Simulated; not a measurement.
# C₂H₆OSi₂: one molecule under many settings, part 2 of 2

Gaussian basis; the settings change from run to run. The steps go on from the part before.

**9. BHLYP/aug-cc-pVTZ**

Set apart from the defaults: charge +1, multiplicity 2, a point charge of 0.50 e beside it, D4 dispersion.

File in.yaml:

```yaml
crystal:
  periodic: [false, false, false]
  atoms:
    - {symbol: O, position_ang: [0.728317, 2.133202, -0.513838]}
    - {symbol: C, position_ang: [0.303933, 0.901470, -0.182763]}
    - {symbol: C, position_ang: [-0.112801, 0.466016, 1.030439]}
    - {symbol: Si, position_ang: [-0.544430, -1.322920, 0.752072]}
    - {symbol: Si, position_ang: [0.167880, -0.591630, -1.336487]}
    - {symbol: H, position_ang: [0.699107, 2.705911, 0.263239]}
    - {symbol: H, position_ang: [-0.150995, 1.101154, 1.916001]}
    - {symbol: H, position_ang: [-1.975612, -1.682497, 0.951240]}
    - {symbol: H, position_ang: [0.279799, -2.312082, 1.500037]}
    - {symbol: H, position_ang: [-0.796831, -0.411809, -2.455125]}
    - {symbol: H, position_ang: [1.466935, -1.043715, -1.904315]}
basis:
  gaussian: {orbitals: aug-cc-pVTZ, point_charges: [{charge: 0.50, position_ang: [5.876, 0.940, 0.927]}]}
total_charge: 1
magnetization: {spin_polarized: true, initial_magnetization: 1}
hamiltonian: {xc: {name: BHLYP}, dispersion: d4}
output: {forces: true}
```

Command:

```console
$ dft run in.yaml --threads 4 --pin off --events-out ev --progress --plain --max-ram 10444MiB
```

Log (excerpt; [...] marks lines left out):

```text
Functional definition: BHLYP
  name "BHLYP"
  cite "Becke, J. Chem. Phys. 98, 1372 (1993) doi:10.1063/1.464304"
  cite "Becke, Phys. Rev. A 38, 3098 (1988) doi:10.1103/PhysRevA.38.3098"
  cite "Lee, Yang & Parr, Phys. Rev. B 37, 785 (1988) doi:10.1103/PhysRevB.37.785"
[...]
1828 factors; their error is unknown
[...]
mean field -19962.57124761 eV, -733.6109622329 hartree, gradient 1.7e-5 eV, S^2 0.760332; 2 other end points of the search recorded, 0 dependent functions left out
[...]
reference -19962.57146041 eV, -733.6109700533 hartree; 27, 26 occupied and 349, 350 virtual orbitals, 1828 factors
Total energy: -19962.89584523 eV, -733.6228909755 hartree
Atom 0 at     0.728317     2.133202    -0.513838 Å, force    -1.005139    -2.496065     1.555599 eV/Å
Atom 1 at     0.303933     0.901470    -0.182763 Å, force     1.781354     3.489220    -3.483461 eV/Å
Atom 2 at    -0.112801     0.466016     1.030439 Å, force    -0.633987     0.623343     3.289500 eV/Å
Atom 3 at    -0.544430    -1.322920     0.752072 Å, force    -0.571537    -1.963886    -0.134012 eV/Å
Atom 4 at     0.167880    -0.591630    -1.336487 Å, force    -0.072609    -1.167048    -1.432289 eV/Å
Atom 5 at     0.699107     2.705911     0.263239 Å, force     0.053750     0.297887    -0.257317 eV/Å
Atom 6 at    -0.150995     1.101154     1.916001 Å, force     0.004128    -0.143445    -0.249484 eV/Å
Atom 7 at    -1.975612    -1.682497     0.951240 Å, force     0.257766     0.412988     0.010547 eV/Å
Atom 8 at     0.279799    -2.312082     1.500037 Å, force     0.021798     0.486159    -0.033838 eV/Å
Atom 9 at    -0.796831    -0.411809    -2.455125 Å, force     0.141829     0.179163     0.396704 eV/Å
Atom 10 at     1.466935    -1.043715    -1.904315 Å, force    -0.150570     0.275620     0.324230 eV/Å
Dipole moment:    -0.101049     0.369744     0.462269 e Å
```

It took 32 s on 4 threads of Intel Xeon Platinum 8488C, shared host; peak memory 2.6 GiB.

Largest force 5.242 eV/Å, ⟨S²⟩ 0.760.

**10. B97/cc-pVTZ**

Options: a grid of angular degree 11, finite nuclei.

in.yaml, as its differences from that of step 9:

```diff
@@ -15,6 +15,4 @@
 basis:
-  gaussian: {orbitals: aug-cc-pVTZ, point_charges: [{charge: 0.50, position_ang: [5.876, 0.940, 0.927]}]}
-total_charge: 1
-magnetization: {spin_polarized: true, initial_magnetization: 1}
-hamiltonian: {xc: {name: BHLYP}, dispersion: d4}
+  gaussian: {orbitals: cc-pVTZ, final_grid: {core_spheres: 5, valence_spheres: 4, degree: 11}, nuclear_model: gaussian}
+hamiltonian: {xc: {name: B97}}
 output: {forces: true}
```

The command is unchanged.

Log (excerpt; [...] marks lines left out):

```text
Functional definition: B97
  name "B97"
  cite "Becke, J. Chem. Phys. 107, 8554 (1997) doi:10.1063/1.475007"
[...]
      + integral(e_c_pw_opposite_spin*poly(b97_u_opposite, cos0, cos1, cos2))
1423 factors; their error is unknown
[...]
mean field -19971.52697292 eV, -733.9400790676 hartree, gradient 4.7e-5 eV, S^2 0.000000; 0 other end points of the search recorded, 0 dependent functions left out
[...]
reference -19971.52699199 eV, -733.9400797683 hartree; 27, 27 occupied and 215, 215 virtual orbitals, 1423 factors
Total energy: -19971.52699199 eV, -733.9400797683 hartree
Atom 0 at     0.728317     2.133202    -0.513838 Å, force     0.107840     0.229673    -0.179921 eV/Å
Atom 1 at     0.303933     0.901470    -0.182763 Å, force    -0.028646     0.040735     0.164976 eV/Å
Atom 2 at    -0.112801     0.466016     1.030439 Å, force    -0.027663     0.127992     0.260216 eV/Å
Atom 3 at    -0.544430    -1.322920     0.752072 Å, force    -0.088805    -0.282292     0.041038 eV/Å
Atom 4 at     0.167880    -0.591630    -1.336487 Å, force     0.020384    -0.146528    -0.251934 eV/Å
Atom 5 at     0.699107     2.705911     0.263239 Å, force     0.005803     0.050314     0.033881 eV/Å
Atom 6 at    -0.150995     1.101154     1.916001 Å, force     0.019401     0.030040    -0.045145 eV/Å
Atom 7 at    -1.975612    -1.682497     0.951240 Å, force    -0.058302    -0.018293     0.019442 eV/Å
Atom 8 at     0.279799    -2.312082     1.500037 Å, force     0.026948    -0.042070     0.040167 eV/Å
Atom 9 at    -0.796831    -0.411809    -2.455125 Å, force    -0.036956     0.018735    -0.053154 eV/Å
Atom 10 at     1.466935    -1.043715    -1.904315 Å, force     0.059998    -0.008306    -0.029566 eV/Å
Dipole moment:     0.009303     0.216940     0.210651 e Å
```

Wall time 2.5 s (4 threads of Intel Xeon Platinum 8488C, shared host); peak memory 0.71 GiB.

Largest force 0.311 eV/Å, dipole 1.45 D.

**11. All runs side by side**

| level | charge | multiplicity | geometry | functions | energy (eV) | time |
| --- | --- | --- | --- | --- | --- | --- |
| revPBE0/def2-SVP | 0 | 1 | relaxed | 108 | -19960.582 | 0.6 s |
| wB97M-V/6-31++G** | 0 | 1 | shaken | 139 | -19965.693 | 3.6 s |
| B2GP-PLYP/pcseg-2 | -1 | 2 | relaxed, point charge | 242 | -19957.612 | 59 s |
| B2PLYP/aug-cc-pVDZ | 0 | 1 | relaxed | 177 | -19962.365 | 2.2 s |
| wB97X-V/x2c-TZVPPall | 0 | 3 | relaxed | 261 | -19962.569 | 14 s |
| r2SCAN0/6-31G | 1 | 2 | relaxed, point charge | 65 | -19952.699 | 2.5 s |
| wPBEh/aug-cc-pVTZ | 0 | 3 | scaled, point charge | 376 | -19962.553 | 3 min |
| BHLYP/aug-cc-pVTZ | 1 | 2 | relaxed, point charge | 376 | -19962.896 | 32 s |
| B97/cc-pVTZ | 0 | 1 | relaxed | 242 | -19971.527 | 2.5 s |

**12. Outcome**

This closing draws on all 2 parts.

| quantity | value |
| --- | --- |
| runs | 9 |
| quickest | revPBE0/def2-SVP, 0.6 s |
| slowest | wPBEh/aug-cc-pVTZ, 3 min |
| spread of total energies, same state and geometry | 10.9 eV |

What this shows: wPBEh/aug-cc-pVTZ took 303 times as long as revPBE0/def2-SVP. The jobs differ in tasks and options as well as level. Total energies at one charge and spin differ by 11 eV between levels, so only differences within one level mean anything. At the PBE0-D4/def2-TZVP geometry and in the same state, the sound runs without point charges leave forces up to 0.31 eV/Å (B97/cc-pVTZ).
